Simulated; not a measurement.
# BaTiO3: stress in a strained cell, part 2 of 2

BaTiO3 is deformed so: equal xx and yy strain of -3 %. What stress and forces result, by LAPW, PAW and all-electron datasets made for the crystal?

DFT PBEsol; a database cell (COD). «Crystal datasets» are all-electron PAW datasets made for this crystal. Earlier steps stand in the parts before.

**5. All-electron PAW on datasets made for the crystal**

input.yaml

```yaml
crystal:
  lattice:
    - [3.879806, 0.0, 0.0]
    - [0.0, 3.879806, 0.0]
    - [0.0, 0.0, 4.018]
  atoms:
    - { symbol: Ba, position: [0.0, 0.0, 0.0] }
    - { symbol: Ti, position: [0.5, 0.5, 0.482] }
    - { symbol: O, position: [0.5, 0.5, 0.016] }
    - { symbol: O, position: [0.5, 0.0, 0.515] }
    - { symbol: O, position: [0.0, 0.5, 0.515] }
kpoints:
  mp_grid: { grid: [7, 7, 7] }
scf:
  occupations: { method: fermi_dirac, width: 0.08 }
hamiltonian:
  xc: pbesol
  pseudopotentials: { kind: all_electron, datasets: crystal }
output:
  forces: true
  stress: true
  eigenvalues: true
  efg: { contact_densities: true }
```

On the command line:

```console
$ dft run input.yaml --threads 2 --pin off --max-ram 8192MiB --backend cpu --events-out ev --progress --plain --runs-dir out
```

What it wrote:

```text
hamiltonian.pseudopotentials.datasets: crystal makes datasets for this crystal and solves the spheres of its atoms anew in each pass: cutoff 600.0 eV, the density's 2400.0 eV; for an error of 0.50 meV an atom under PBE, 2.5 meV for the cell; an energy difference from a run of another recipe may be off by several times the error for the cell, under r2SCAN by more, where some 0.1 meV an atom stays at smaller errors; O in spheres of 0.868 Å, 6 of its electrons in bands; Ti in spheres of 0.995 Å, 12 of its electrons in bands; Ba in spheres of 1.376 Å, 10 of its electrons in bands
Ba: output.efg is read without spin–orbit coupling, which moves field gradients at and beside such atoms by some per cent and up to a factor of two; PAW files take it under magnetization.noncollinear and magnetization.spin_orbit
Engine: dft
Pseudopotentials: kind: all_electron
Pseudopotential: Ba, paw, valence charge 10, recommended cutoff 600 eV (normal), Koelling and Harmon's equation, gaussian nucleus
Pseudopotential: Ti, paw, valence charge 12, recommended cutoff 600 eV (normal), Koelling and Harmon's equation, gaussian nucleus
Pseudopotential: O, paw, valence charge 6, recommended cutoff 600 eV (normal), Koelling and Harmon's equation, gaussian nucleus
Functional definition: PBEsol
  exchange = pbesol_x
  correlation = pbesol_c
Crystal: 5 atoms, lattice volume = 60.483 Å³
Basis set: ecut = 600 eV, 2017 PW (Γ), exchange–correlation on 64×64×72 points (8 copies of the dense FFT grid, shifted against one another)
Bands: 25, of which v1, the nominal top of the filled ones, is band 20 counted from 1 (19 counted from 0)
Symmetry: 8 space group operations
Space group: P4mm (ITA 99), of the structure as read, at distance tolerance 3.9e-5 Å
k-points: 40 of 343 (time reversal used)
Non-local potential: Ba, projectors of the file, l = 0: 2, l = 1: 2, l = 2: 2, l = 3: 2
Non-local potential: Ti, projectors of the file, l = 0: 2, l = 1: 2, l = 2: 2
Non-local potential: O, projectors of the file, l = 0: 1, l = 1: 2
PAW form: soft (Blöchl's): semilocal exchange-correlation on the pseudo side does not see the compensation charge
PAW one-centre angular grid: Ba, 194 points (default); XC on its mesh's 1851 points in the sphere
PAW one-centre angular grid: Ti, 590 points (default); XC on its mesh's 1843 points in the sphere
PAW one-centre angular grid: O, 110 points (default); XC on its mesh's 1897 points in the sphere
Initial density: superposition of atomic densities (neutral atoms: chi_scale 0, normalization atom)
Initial wavefunctions: pseudopotential atomic-orbital guess
Functional: x = pbesol(κ = 0.804, μ = 0.12345679012345678), c = pbesol(β = 0.046)
iter 1 solved again at ethr=5.95e-2 eV; its pass at ethr=1.00e-1 eV (dr2=2.38e1 eV) is discarded
SCF iter   1: F=—  HF=-250632.276396 eV  |F-HF|=—  |Δ(HF+E_count)|=         —  Δρ=1.98e-1  dr2=2.38e1  ethr=5.95e-2  ⟨swp⟩=2.8  Hψ=5100  notcnv=0
preconditioner: auto → Resta (q_TF=auto, 2.547 Å⁻¹)  ε∞=3.6  [insulator: Δε(μ)=5.931 eV  Ē_g=18.109 eV  σ=0.080 eV  W_gap=1.00  n_scr=18 (ndim 8)  ℏωp=29.4 eV  f_vac=0.000  D(μ)=0.00/eV (n_scr^D=0)  ε∞_Penn≈3.6]
SCF iter   2: F=—  HF=-250627.176829 eV  |F-HF|=—  |Δ(HF+E_count)|=    5.10e0  Δρ=9.13e-2  dr2=2.94e0  ethr=5.95e-2  ⟨swp⟩=4.6  Hψ=2734  notcnv=0  defer=3
SCF iter   3: F=—  HF=-250626.774534 eV  |F-HF|=—  |Δ(HF+E_count)|=   4.02e-1  Δρ=2.76e-2  dr2=3.81e-1  ethr=7.35e-3  ⟨swp⟩=3.5  Hψ=2409  notcnv=0  defer=13
SCF iter   4: F=—  HF=-250626.783440 eV  |F-HF|=—  |Δ(HF+E_count)|=   8.91e-3  Δρ=2.75e-2  dr2=5.04e-1  ethr=9.53e-4  ⟨swp⟩=4.5  Hψ=3087  notcnv=0  defer=9
SCF iter   5: F=—  HF=-250626.714074 eV  |F-HF|=—  |Δ(HF+E_count)|=   6.94e-2  Δρ=1.04e-2  dr2=7.71e-2  ethr=9.53e-4  ⟨swp⟩=3.2  Hψ=2183  notcnv=0  defer=9
iter 6 solved again at ethr=1.34e-5 eV; its pass at ethr=1.93e-4 eV (dr2=5.35e-3 eV) is discarded
SCF iter   6: F=—  HF=-250626.703524 eV  |F-HF|=—  |Δ(HF+E_count)|=   1.05e-2  Δρ=3.21e-3  dr2=5.34e-3  ethr=1.34e-5  ⟨swp⟩=3.8  Hψ=4302  notcnv=0  defer=9
SCF iter   7: F=—  HF=-250626.703527 eV  |F-HF|=—  |Δ(HF+E_count)|=   2.37e-6  Δρ=2.85e-3  dr2=4.63e-3  ethr=1.33e-5  ⟨swp⟩=3.4  Hψ=2260  notcnv=0  defer=7
SCF iter   8: F=—  HF=-250626.702679 eV  |F-HF|=—  |Δ(HF+E_count)|=   8.48e-4  Δρ=7.03e-4  dr2=3.12e-4  ethr=1.16e-5  ⟨swp⟩=3.1  Hψ=1980  notcnv=0  defer=3
SCF iter   9: F=—  HF=-250626.702652 eV  |F-HF|=—  |Δ(HF+E_count)|=   2.70e-5  Δρ=9.07e-5  dr2=4.14e-6  ethr=7.79e-7  ⟨swp⟩=3.3  Hψ=2379  notcnv=0  defer=1
SCF iter  10: F=—  HF=-250626.702627 eV  |F-HF|=—  |Δ(HF+E_count)|=   2.51e-5  Δρ=3.18e-5  dr2=4.47e-7  ethr=1.04e-8  ⟨swp⟩=4.7  Hψ=2984  notcnv=0
SCF iter  11: F=—  HF=-250626.702627 eV  |F-HF|=—  |Δ(HF+E_count)|=   8.27e-8  Δρ=2.28e-5  dr2=3.88e-7  ethr=1.12e-9  ⟨swp⟩=3.1  Hψ=2222  notcnv=0
SCF iter  12: F=-250626.702627 eV  HF=-250626.702627 eV  |F-HF|=1.11e-8  |Δ(HF+E_count)|=   5.90e-8  Δρ=4.27e-6  dr2=1.42e-8  ethr=9.70e-10  ⟨swp⟩=2.1  Hψ=1807  notcnv=0
SCF 1 converged in 12 iterations: F = -250626.702631 eV  dr2 = 1.42e-8
  Residual-converged pass: ⟨swp⟩=4.3  Hψ=3327  notcnv=0  max |occ|·‖R‖ = 6.6e-6 eV (tolerance 6.7e-6 eV)  dr2=1.06e-8  dr2_onsite=2.44e-9  max |Δocc| = 3.6e-10
SCF converged after 12 iterations
Free energy (F): -250626.702631 eV
Harris-Foulkes:  -250626.702631 eV  (|F-HF|=1.11e-8)
Internal energy: -250626.702631 eV  (E = F + TS)
E sigma→0 (E₀):  -250626.702631 eV
Entropy (-TS):   -0.000001 eV (-0.000 meV/atom)
Past the cutoff: the bands carry plane waves up to 1.75 times it, of which those up to 1.5 times it add -0.000093 eV an atom, each by itself; the spheres take 0.000146 eV an atom off the energy for waves past 1.75 times it
By the cutoff:   a pressure is off by up to 0.006 GPa (1.2 times the spheres' own share and the shells' term, over an atom's volume, and 0.004 GPa: a bound that held against runs at twice the plane waves)
Past the cutoffs: a stress includes 0.0016 GPa for waves and charges beyond them, in addition to the slope of what the spheres take
In the spheres:  the bands' charges fall short by 1.3e-6 e at most (sound up to 1e-3)
Fermi energy:    14.164772 eV
--- Per-component energies (eV) ---
  The terms above E_closure are by the made datasets' own strengths, without shells solved beside the bands.
--- Forces (eV/Å), atoms counted from 1 ---
  atom   1  Ba    -0.00000000     0.00000000    -0.10804784
  atom   2  Ti    -0.00000000     0.00000000     0.04069951
  atom   3  O      0.00000000     0.00000000     0.25988036
  atom   4  O      0.00000000     0.00000000    -0.09627578
  atom   5  O      0.00000000     0.00000000    -0.09627578
  max |Σ_I F_I| component: 1.95e-5 eV/Å
--- Stress (GPa, compression-positive) ---
        9.625905       0.000000       0.000000
        0.000000       9.625905       0.000000
       -0.000000       0.000000       4.209264
  P = ⅓ Tr σ = 7.8204 GPa (78.204 kbar)
--- PAW observables at the nuclei: V_zz in 10²¹ V/m², potentials from the cell's mean, atoms counted from 1 ---
  atom   1  Ba V_zz =    +0.252422   η = 0.0000   by run symmetry: allowed
            electrostatic potential = -9626.886039 V   contact ρ = 2062251.888371 e/Å³
  atom   2  Ti V_zz =    +2.579654   η = 0.0000   by run symmetry: allowed
            electrostatic potential = -2529.806807 V   contact ρ = 56692.685317 e/Å³
  atom   3  O  V_zz =    +1.844488   η = 0.0000   by run symmetry: allowed
            electrostatic potential = -627.747921 V   contact ρ = 2144.423703 e/Å³
  atom   4  O  V_zz =    +1.586647   η = 0.5485   by run symmetry: allowed
            electrostatic potential = -627.780474 V   contact ρ = 2144.225751 e/Å³
  atom   5  O  V_zz =    +1.586647   η = 0.5485   by run symmetry: allowed
            electrostatic potential = -627.780474 V   contact ρ = 2144.225751 e/Å³
--- Band table (eV; the first three rows and the last of 40) ---
  k-point 0: bands = ["-42.8322", "-19.2407", "-19.2218", "-19.2218", "-11.3916", "-3.8125", "-3.1682", "-3.1159", "3.3178", "3.4378", "3.4378", "10.8112", "10.8546", "10.8546", "11.7628", "11.7714", "11.7714", "12.8323", "12.8865", "12.8865", "15.0803", "15.3474"]
  k-point 1: bands = ["-42.8320", "-19.2513", "-19.2214", "-19.2214", "-11.3644", "-3.8662", "-3.1620", "-3.0775", "3.4432", "3.4692", "3.4692", "10.4717", "10.7571", "10.7571", "11.5962", "11.6151", "11.6151", "12.3854", "12.8090", "12.8090", "15.1040", "15.6724"]
  k-point 2: bands = ["-42.8316", "-19.2751", "-19.2205", "-19.2205", "-11.3017", "-4.0323", "-3.1481", "-2.9295", "3.5422", "3.5422", "3.7235", "9.7371", "10.4892", "10.4892", "11.2641", "11.3977", "11.3977", "11.6247", "12.6418", "12.6418", "15.1587", "16.3363"]
  k-point 39: bands = ["-42.8279", "-19.2928", "-19.2926", "-19.2843", "-11.0370", "-2.9560", "-2.8604", "-2.8324", "2.5302", "2.5965", "2.7579", "8.6031", "9.1081", "9.3323", "10.4639", "10.7419", "10.8358", "12.8209", "12.8906", "13.0696", "17.5838", "17.5866"]
```

It took 32 s on 2 threads of Arm Neoverse V1, shared host; peak memory 1 GiB.

This run gives: pressure 7.82 GPa; gap on the k mesh 1.99 eV (an odd mesh misses the zone boundary); largest force 0.260 eV/Å; Vzz Ba1 0.25 (η = 0.00), Ti2 2.58 (η = 0.00), O3 1.84 (η = 0.00), O4 1.59 (η = 0.55) (10²¹ V/m²).

**6. Stress and forces compared**

Stress (GPa, compression positive):

```tsv
method	xx	yy	zz	yz	xz	xy
LAPW	9.63	9.63	4.21	0.00	0.00	0.00
PAW	9.63	9.63	4.21	0.00	0.00	0.00
crystal datasets	9.63	9.63	4.21	0.00	0.00	0.00
```

Forces (eV/Å):

```tsv
atom	LAPW x	LAPW y	LAPW z	PAW x	PAW y	PAW z	crystal datasets x	crystal datasets y	crystal datasets z
Ba1	0.000	0.000	-0.108	0.000	0.000	-0.108	0.000	0.000	-0.108
Ti2	0.000	0.000	0.040	0.000	0.000	0.046	0.000	0.000	0.041
O3	0.000	0.000	0.260	0.000	0.000	0.255	0.000	0.000	0.260
O4	0.000	0.000	-0.096	0.000	0.000	-0.096	0.000	0.000	-0.096
O5	0.000	0.000	-0.096	0.000	0.000	-0.096	0.000	0.000	-0.096
```

| method | pressure (GPa) | gap on the k mesh (eV) | largest force (eV/Å) | Vzz Ba1 (10²¹ V/m²) | Vzz Ti2 (10²¹ V/m²) | Vzz O3 (10²¹ V/m²) | SCF cycles, all passes |
| --- | --- | --- | --- | --- | --- | --- | --- |
| LAPW | 7.82 | 1.99 | 0.260 | – | – | – | 10 |
| PAW | 7.82 | 2.00 | 0.255 | 0.25 | 2.66 | 1.92 | 6 |
| crystal datasets | 7.82 | 1.99 | 0.260 | 0.25 | 2.58 | 1.84 | 12 |

**7. Results**

This closing draws on all 2 parts.

```
                                 quantity                                           value
                                 pressure  LAPW 7.82, PAW 7.82, crystal datasets 7.82 GPa
largest shear or deviatoric stress (LAPW)                                        3.61 GPa
```

What this shows: The largest part of the stress beyond the pressure is 3.61 GPa in size, in the zz component; the atoms are carried along and not relaxed. No run of the undeformed cell stands beside it, so the pressure holds what the given cell had before the change. PAW: stress within 0.01 GPa of LAPW, forces within 6 meV/Å. Crystal datasets: stress within 0.01 GPa of LAPW, forces within 1 meV/Å. Spin-orbit coupling is left out, though the cell holds Ba; in elements this heavy it can shift bands and gaps by tenths of an eV.
